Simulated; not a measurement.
**Molecular dynamics of Cs3Bi2Br9**

Input file:

```yaml
accuracy: low
crystal:
  lattice:
    - [7.22445, -4.185074, 0.0]
    - [7.22445, 4.185074, 0.0]
    - [-0.297315, 0.0, 20.656502]
  atoms:
    - { symbol: Cs, position: [0.33714271, 0.40361012, 0.70191855] }
    - { symbol: Cs, position: [-0.09199475, 0.04714834, 0.47819258] }
    - { symbol: Cs, position: [0.72295276, 0.6605071, 0.86220352] }
    - { symbol: Cs, position: [0.08122411, -0.06161759, 0.01445132] }
    - { symbol: Cs, position: [0.24926109, 0.31203537, 0.17780192] }
    - { symbol: Cs, position: [0.71984241, 0.64689163, 0.32169722] }
    - { symbol: Bi, position: [0.43933744, 0.32493395, 0.90593553] }
    - { symbol: Bi, position: [0.61667356, 0.69439077, 0.59054299] }
    - { symbol: Bi, position: [0.27208964, 0.31925409, 0.42224798] }
    - { symbol: Bi, position: [0.75145207, 0.59206677, 0.075364] }
    - { symbol: Br, position: [0.86051764, 0.3112529, 0.14032442] }
    - { symbol: Br, position: [0.11213991, 0.71436915, 0.35925072] }
    - { symbol: Br, position: [0.10111378, 0.39695459, -0.00200838] }
    - { symbol: Br, position: [0.23296298, 0.81374375, 0.65214689] }
    - { symbol: Br, position: [0.89015629, 0.76551629, 0.16628488] }
    - { symbol: Br, position: [0.07633029, 0.20575147, 0.34077383] }
    - { symbol: Br, position: [-0.14901768, 0.57840726, 0.48463974] }
    - { symbol: Br, position: [0.28851162, 0.14341564, 0.84732111] }
    - { symbol: Br, position: [0.49180363, 0.22168136, 0.30898513] }
    - { symbol: Br, position: [0.15295461, 0.65074587, 0.84431219] }
    - { symbol: Br, position: [0.47279377, 0.44169057, 0.50911735] }
    - { symbol: Br, position: [0.74780785, 0.24626759, 0.8235156] }
    - { symbol: Br, position: [0.41496191, 0.81297718, 0.15940858] }
    - { symbol: Br, position: [0.83636963, 0.36412314, 0.67321715] }
    - { symbol: Br, position: [0.38795688, -0.01368732, 0.48045161] }
    - { symbol: Br, position: [0.73817929, 0.87558226, 0.65234096] }
    - { symbol: Br, position: [0.62647814, 0.0492531, 0.00633895] }
    - { symbol: Br, position: [0.47926576, 0.58908142, -0.02455159] }
basis:
  ecutwfc: 420.0
kpoints:
  mp_grid: { grid: [2, 2, 1] }
hamiltonian:
  xc: pbesol
scf:
  occupations: { method: fermi_dirac, width: 0.05 }
  lower_state_search: "off"
md:
  timestep: 4.5
  n_steps: 400
  ensemble: nve
  temperature: 1560.0
  initial_velocities: maxwell_boltzmann
  seed: 102548
```

Launched with:

```bash
$ dft run input.yaml --threads 4 --pin off --max-ram 10240MiB --backend cpu --events-out ev --progress --plain --runs-dir out
```

It goes on from the last frame of an earlier run, with new velocities.

Output, in part (step lines):

```
md step     0: t =     0.00 fs  T =  1560.0 K  F+E_penalty+E_count = -131770.38850488 eV  E_kin = 5.444431 eV  conserved = -131764.94407372 eV  (9 SCF iters)
md step     1: t =     4.50 fs  T =  1546.8 K  F+E_penalty+E_count = -131770.34263394 eV  E_kin = 5.398367 eV  conserved = -131764.94426687 eV  (8 SCF iters)
md step     2: t =     9.00 fs  T =  1531.1 K  F+E_penalty+E_count = -131770.28824918 eV  E_kin = 5.343713 eV  conserved = -131764.94453614 eV  (8 SCF iters)
md step     3: t =    13.50 fs  T =  1511.8 K  F+E_penalty+E_count = -131770.22111912 eV  E_kin = 5.276266 eV  conserved = -131764.94485347 eV  (8 SCF iters)
md step     4: t =    18.00 fs  T =  1487.5 K  F+E_penalty+E_count = -131770.13644460 eV  E_kin = 5.191324 eV  conserved = -131764.94512052 eV  (8 SCF iters)
md step     5: t =    22.50 fs  T =  1457.1 K  F+E_penalty+E_count = -131770.03035512 eV  E_kin = 5.085155 eV  conserved = -131764.94519986 eV  (4 SCF iters)
md step     6: t =    27.00 fs  T =  1420.3 K  F+E_penalty+E_count = -131769.90196650 eV  E_kin = 4.957000 eV  conserved = -131764.94496625 eV  (4 SCF iters)
md step     7: t =    31.50 fs  T =  1378.5 K  F+E_penalty+E_count = -131769.75520810 eV  E_kin = 4.810847 eV  conserved = -131764.94436088 eV  (4 SCF iters)
[... lines left out ...]
md step   400: t =  1800.00 fs  T =  1113.1 K  F+E_penalty+E_count = -131768.82608499 eV  E_kin = 3.884897 eV  conserved = -131764.94118806 eV  (8 SCF iters)
```

The steps, from the saved trajectory:

| time (fs) | T (K) | potential energy less start (eV) | conserved less start (meV/atom) |
| --- | --- | --- | --- |
| 0 | 1560 | 0.000 | 0.00 |
| 58.5 | 1207 | 1.232 | 0.08 |
| 117 | 1347 | 0.744 | -0.02 |
| 175.5 | 1364 | 0.684 | -0.01 |
| 234 | 1406 | 0.539 | 0.05 |
| 292.5 | 1706 | -0.510 | -0.06 |
| 351 | 1263 | 1.037 | 0.05 |
| 409.5 | 1175 | 1.347 | 0.05 |
| 468 | 1120 | 1.537 | 0.08 |
| 526.5 | 1063 | 1.735 | 0.06 |
| 585 | 1003 | 1.947 | 0.06 |
| 643.5 | 1374 | 0.648 | 0.01 |
| 702 | 1587 | -0.096 | -0.04 |
| 760.5 | 1332 | 0.799 | 0.05 |
| 819 | 1030 | 1.853 | 0.12 |
| 877.5 | 1315 | 0.852 | -0.07 |
| 936 | 1309 | 0.873 | -0.07 |
| 994.5 | 1395 | 0.574 | -0.08 |
| 1053 | 1046 | 1.798 | 0.11 |
| 1111.5 | 1320 | 0.834 | -0.12 |
| 1170 | 1490 | 0.240 | -0.11 |
| 1228.5 | 1269 | 1.019 | 0.08 |
| 1287 | 1504 | 0.195 | 0.02 |
| 1345.5 | 1394 | 0.581 | 0.01 |
| 1404 | 1188 | 1.301 | 0.06 |
| 1462.5 | 1359 | 0.701 | 0.01 |
| 1521 | 1420 | 0.488 | 0.02 |
| 1579.5 | 1398 | 0.566 | 0.00 |
| 1638 | 1282 | 0.971 | 0.07 |
| 1696.5 | 1432 | 0.446 | -0.01 |
| 1755 | 1348 | 0.739 | -0.04 |

The run went to its last step. The conserved energy stayed within 0.26 meV per atom of its start (net change 0.1 meV per atom), so the integration is sound. A run of 1.8 ps of so small a system gives no equilibrium averages. Limits of this set-up: low accuracy level.

Mean squared displacements from the first frame to the last, about the centre of mass: Cs 1.29 Å², Bi 0.86 Å², Br 1.79 Å².

Last frame:

```xyz
28
Lattice="7.2245 -4.1851 0.0000 7.2245 4.1851 0.0000 -0.2973 0.0000 20.6565" Properties=species:S:1:pos:R:3
Cs 4.795 0.624 14.282
Cs 0.251 -0.047 11.645
Cs 9.483 0.153 16.915
Cs -0.216 -0.355 -0.132
Cs 4.574 0.697 3.704
Cs 9.162 -0.287 5.598
Bi 4.809 0.092 18.152
Bi 9.616 0.177 12.299
Bi 4.909 -0.758 8.992
Bi 9.694 0.255 1.362
Br 8.597 -1.998 2.985
Br 5.910 1.299 6.907
Br 2.533 1.952 -0.251
Br 8.678 1.974 14.090
Br 11.940 0.518 2.307
Br 2.739 -0.588 7.045
Br 3.804 2.305 10.859
Br 2.449 -0.632 17.046
Br 5.304 -3.301 7.715
Br 5.907 2.533 17.105
Br 6.739 -0.207 10.965
Br 6.268 -1.986 17.560
Br 8.522 2.468 2.942
Br 8.514 -1.360 14.230
Br 2.901 -2.010 10.306
Br 11.868 0.405 14.173
Br 2.297 -1.974 -0.560
Br 6.668 -0.091 0.213
```

The run took 16 min on 4 threads of AMD EPYC 9R45 96-Core Processor (Zen 5), on a shared host, peak memory 4.1 GiB.
